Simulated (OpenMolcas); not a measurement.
# Pt⁶⁺ among point charges: CASSCF and CASPT2 levels and susceptibility

Aim: the splitting of the states of Pt⁶⁺ in the field of 6 point charges, its lowest levels with spin-orbit coupling and its magnetic susceptibility.

Method: state-averaged CASSCF and CASPT2, spin-orbit coupling by RASSI with atomic mean-field integrals. Code: OpenMolcas 26.06.

### 1 The system

- Species: Pt⁶⁺ (platinum, Z = 78, 72 electrons)
- Basis: ANO-RCC-VDZP [7s6p4d2f], 59 functions
- Scalar Hamiltonian: DKH2, point nucleus
- Inactive shells: 1s 2s 2p 3s 3p 3d 4s 4p 4d 4f 5s 5p
- Active space: 4 electrons in 5 orbitals (5d)
- Some configurations of this space: 5d4
- Orbitals: optimised for each spin and parity, averaged over all roots

Outer shells as boxes (Hund's rule):

5d4
```
5d [↑ ][↑ ][↑ ][↑ ][  ]
```

The ion sits among 6 point charges of -1.2 e arranged as a tetragonal octahedron (D4h), 2.11 Å from the ion, with the axial distance 2.194 Å.

Each step is its own input file, run in one work folder so that later steps find the files of earlier ones. Labels, J, g values, rates, χT and fits are worked out afterwards by a script from the matrices that RASSI stores. The input lists half of the charges; inversion (Group=XYZ) makes the rest.

### 2 One- and two-electron integrals

a.inp reads:

```
&GATEWAY
Coord
1

Pt 0.0 0.0 0.0
Basis=ANO-RCC-VDZP
Group=XYZ
NoMove
AngMom=0.0 0.0 0.0
AMFI
XField
3 Angstrom 0
2.110000 0.000000 0.000000 -1.200000
0.000000 2.110000 0.000000 -1.200000
0.000000 0.000000 2.194400 -1.200000
&SEWARD
```

The run is started by

```bash
$ OMP_NUM_THREADS=1 MOLCAS_MEM=1689 MOLCAS_PROJECT=a pymolcas a.inp > a.log
```

The program printed:

```text
Basis set label: PT.ANO-RCC...7S6P4D2F.

      Electronic valence basis set:
      ------------------
      Associated Effective Charge  78.000000 au
      Associated Actual Charge     78.000000 au
      Nuclear Model: Point charge

      Shell  nPrim  nBasis  Cartesian Spherical Contaminant
         s      24       7        X
         p      21       6        X
         d      15       4                 X
         f      11       2                 X
                  Relativistic Douglas-Kroll-Hess integrals:
                    - DKH order of Hamiltonian: 2
                    - DKH order of Properties : 0
                  Atomic mean-field integrals
```

### 3 CASSCF: quintets of even parity, 5 roots

a.inp reads:

```
&RASSCF
FileOrb=start.orb
Symmetry=1
Spin=5
nActEl=4 0 0
Inactive=15 19
Ras2=5 0
CIRoot=5 5 1
SDav=5
CIMx=300
Iter=120 100
PrWF=0.3
OrbListing=Nothing
MaxOrb=0
>>> COPY $Project.JobIph JOB001
```

start.orb holds the contracted functions of the basis, ordered by shell, or the orbitals of the step before.

The program printed (excerpt; [...] marks lines left out):

```text
[...]
      Number of active orbitals                  5
[...]
      Spin quantum number                      2.0
[...]
      Active orbitals                            5   0
[...]
      Number of CSFs                             5
      Number of root(s) required                 5
[...]
      Convergence after  7 iterations
[...]
      Natural orbitals and occupation numbers for root  1
      sym 1:   1.000000   1.000000   1.000000   1.000000   0.000000
      Natural orbitals and occupation numbers for root  2
      sym 1:   1.000000   1.000000   0.000000   1.000000   1.000000
      Natural orbitals and occupation numbers for root  3
      sym 1:  -0.000000   1.000000   1.000000   1.000000   1.000000
::    RASSCF root number  1 Total energy: -18398.21054459
::    RASSCF root number  2 Total energy: -18398.20526464
::    RASSCF root number  3 Total energy: -18398.19756143
::    RASSCF root number  4 Total energy: -18398.19471263
::    RASSCF root number  5 Total energy: -18398.19471263
```

### 4 CASSCF: triplets of even parity, 45 roots

a.inp reads:

```
&RASSCF
FileOrb=start.orb
Symmetry=1
Spin=3
nActEl=4 0 0
Inactive=15 19
Ras2=5 0
CIRoot=45 45 1
SDav=45
CIMx=300
Iter=120 100
PrWF=0.3
OrbListing=Nothing
MaxOrb=0
>>> COPY $Project.JobIph JOB002
```

The program printed (excerpt; [...] marks lines left out):

```text
[...]
      Number of active orbitals                  5
[...]
      Spin quantum number                      1.0
[...]
      Active orbitals                            5   0
[...]
      Number of CSFs                            45
      Number of root(s) required                45
[...]
      Convergence after  7 iterations
[...]
      Natural orbitals and occupation numbers for root  1
      sym 1:   1.002911   1.608822   0.138601   0.257637   0.992029
      Natural orbitals and occupation numbers for root  2
      sym 1:   0.992029   1.608822   0.138601   0.257637   1.002911
      Natural orbitals and occupation numbers for root  3
      sym 1:   1.520436   0.995331   0.388270   0.100633   0.995331
::    RASSCF root number  1 Total energy: -18398.11754065
::    RASSCF root number  2 Total energy: -18398.11754065
::    RASSCF root number  3 Total energy: -18398.11657916
[...]
::    RASSCF root number 27 Total energy: -18398.07914830
::    RASSCF root number 28 Total energy: -18398.07436616
::    RASSCF root number 29 Total energy: -18398.07433415
::    RASSCF root number 30 Total energy: -18398.07433415
```

### 5 CASSCF: singlets of even parity, 50 roots

a.inp reads:

```
&RASSCF
FileOrb=start.orb
Symmetry=1
Spin=1
nActEl=4 0 0
Inactive=15 19
Ras2=5 0
CIRoot=50 50 1
SDav=50
CIMx=300
Iter=120 100
PrWF=0.3
OrbListing=Nothing
MaxOrb=0
>>> COPY $Project.JobIph JOB003
```

The program printed (excerpt; [...] marks lines left out):

```text
[...]
      Number of active orbitals                  5
[...]
      Spin quantum number                      0.0
[...]
      Active orbitals                            5   0
[...]
      Number of CSFs                            50
      Number of root(s) required                50
[...]
      Convergence after  6 iterations
[...]
      Natural orbitals and occupation numbers for root  1
      sym 1:   1.289086   0.364228   0.840116   0.217483   1.289086
      Natural orbitals and occupation numbers for root  2
      sym 1:   0.064360   1.497240   0.984930   0.446518   1.006953
      Natural orbitals and occupation numbers for root  3
      sym 1:   1.497240   1.006953   0.984930   0.064360   0.446518
::    RASSCF root number  1 Total energy: -18398.07054123
::    RASSCF root number  2 Total energy: -18398.07029669
::    RASSCF root number  3 Total energy: -18398.07029669
[...]
::    RASSCF root number 27 Total energy: -18398.01076369
::    RASSCF root number 28 Total energy: -18398.00909519
::    RASSCF root number 29 Total energy: -18397.99298006
::    RASSCF root number 30 Total energy: -18397.99204940
```

### 6 State interaction with spin-orbit coupling

a.inp reads:

```
&RASSI
NrOfJobIphs=3 5 45 50
1 2 3 4 5
1 2 3 4 5 6 7 8 9 10 11 12 13 14 15 16 17 18 19 20 21 22 23 24 25 26 27
28 29 30 31 32 33 34 35 36 37 38 39 40 41 42 43 44 45
1 2 3 4 5 6 7 8 9 10 11 12 13 14 15 16 17 18 19 20 21 22 23 24 25 26 27
28 29 30 31 32 33 34 35 36 37 38 39 40 41 42 43 44 45 46 47 48 49 50
IphNames
JOB001
JOB002
JOB003
EJob
SpinOrbit
DIPRint=1.0
SOCoupling=1000.0
Subsets=2
Property=9
'ANGMOM' 1 'ANGMOM' 2 'ANGMOM' 3 'MLTPL  1' 1 'MLTPL  1' 2 'MLTPL  1' 3
'AMFI' 1 'AMFI' 2 'AMFI' 3
SOProperty=3
'ANGMOM' 1 'ANGMOM' 2 'ANGMOM' 3
```

The program printed (excerpt; [...] marks lines left out):

```text
SPIN-FREE ENERGIES:
  (Shifted by EMIN (a.u.) =     -18398.2105445854)
 SF State       Relative EMIN(au)   Rel lowest level(eV)    D:o, cm**(-1)      L_eff
     1             0.0000000000        0.0000000000              0.0000         2.0
     2             0.0052799481        0.1436747073           1158.8147         2.0
     3             0.0129831520        0.3532895650           2849.4725         2.0
     4             0.0158319535        0.4308094018           3474.7122         2.0
     5             0.0158319535        0.4308094018           3474.7122         2.0
     6             0.0930039397        2.5307661257          20412.0054         4.6
     7             0.0930039397        2.5307661257          20412.0054         4.6
     8             0.0939654228        2.5569294146          20623.0265         4.7
     9             0.0981717251        2.6713887315          21546.2032         5.0
    10             0.1002306471        2.7274148527          21998.0843         5.0
[...]
Eigenvalues of complex Hamiltonian:
   -----------------------------------
  (Shifted by EMIN (a.u.) =     -18398.2105445854)
 SO State       Relative EMIN(au)   Rel lowest level(eV)    D:o, cm**(-1)     J-value
     1            -0.0933870069        0.0000000000              0.0000         0.1
     2            -0.0607690147        0.8875807837           7158.8218         1.0
     3            -0.0583674026        0.9529319784           7685.9147         0.7
     4            -0.0583674026        0.9529319787           7685.9147         0.7
     5            -0.0338960039        1.6188326608          13056.7660         2.0
     6            -0.0335429651        1.6284393345          13134.2490         1.1
     7            -0.0309550722        1.6988594898          13702.2259         1.9
     8            -0.0309550722        1.6988594895          13702.2259         1.9
     9            -0.0289615171        1.7531068856          14139.7606         1.1
    10            -0.0158387856        2.1101946025          17019.8673         2.4
    11            -0.0113579077        2.2321255016          18003.3063         2.1
[...]
```

These steps: 21 s of run time, 1 thread of Arm Neoverse V2, shared host.

States without spin-orbit coupling:

```csv
state,degeneracy,E (cm-1),free-ion L (%)
5B1,1,0,D (100)
5A1,1,1159,D (100)
5B2,1,2849,D (100)
5E,2,3475,D (100)
3E,2,20412,H (78)
3A2,1,20623,H (82)
3B1,1,21546,H (96)
3A1,1,21998,H (98)
3E,2,22977,H (78)
3A2,1,23141,H (56)
3B2,1,23185,H (85)
3E,2,23259,H (59)
3B1,1,24966,F (99)
3A2,1,25114,H (45)
3E,2,25253,H (48)
3B2,1,26063,F (75)
3E,2,26371,F (72)
3A1,1,26385,G (99)
3B1,1,27700,G (92)
3E,2,27847,G (72)
3A1,1,27852,G (98)
3A2,1,28212,G (61)
3A2,1,28493,F (42)
3E,2,28838,P (37)
```

With spin-orbit coupling:

| E (cm-1) | Degeneracy | Label | 2S+1 | g |
| --- | --- | --- | --- | --- |
| 0.0 | 1 | A1 | 5 |  |
| 7159 | 1 | A2 | 5 |  |
| 7686 | 2 | E | 5 | 0.00 0.00 2.78 |
| 13057 | 1 | A1 | 5 |  |
| 13134 | 1 | B1 | 5 |  |
| 13702 | 2 | E | 5 | 0.00 0.00 2.03 |
| 14140 | 1 | B2 | 5 |  |
| 17020 | 1 | B1 | 5 |  |
| 18003 | 2 | E | 5 | 0.00 0.00 3.47 |
| 18119 | 1 | B2 | 5 |  |
| 18749 | 2 | E | 5 | 0.00 0.00 0.32 |
| 18776 | 1 | A2 | 5 |  |
| 20275 | 1 | A1 | 5 |  |
| 20441 | 1 | A2 | 5 |  |
| 20686 | 1 | A1 | 5 |  |
| 20726 | 1 | B1 | 5 |  |
| 20756 | 1 | B2 | 5 |  |
| 20774 | 2 | E | 5 | 0.00 0.00 1.95 |
| 20898 | 2 | E | 5 | 0.00 0.00 8.03 |
| 28095 | 1 | A1 | 3 |  |
| 30076 | 2 | E | 3 | 0.00 0.00 4.91 |
| 30149 | 1 | B2 | 3 |  |
| 30573 | 1 | A1 | 3 |  |
| 30601 | 1 | B1 | 3 |  |

The table of states holds 24 of 76 computed; the rest, higher up, is left out. Principal g values are given for doublets only; a zero marks a field direction without first-order Zeeman splitting.

Powder χT (cm³ K/mol): 0.00 at 2 K, 0.00 at 5 K, 0.00 at 10 K, 0.00 at 20 K, 0.01 at 50 K, 0.01 at 100 K, 0.02 at 150 K, 0.02 at 200 K, 0.03 at 250 K, 0.03 at 300 K.

(Continued in part 2 of 2.)
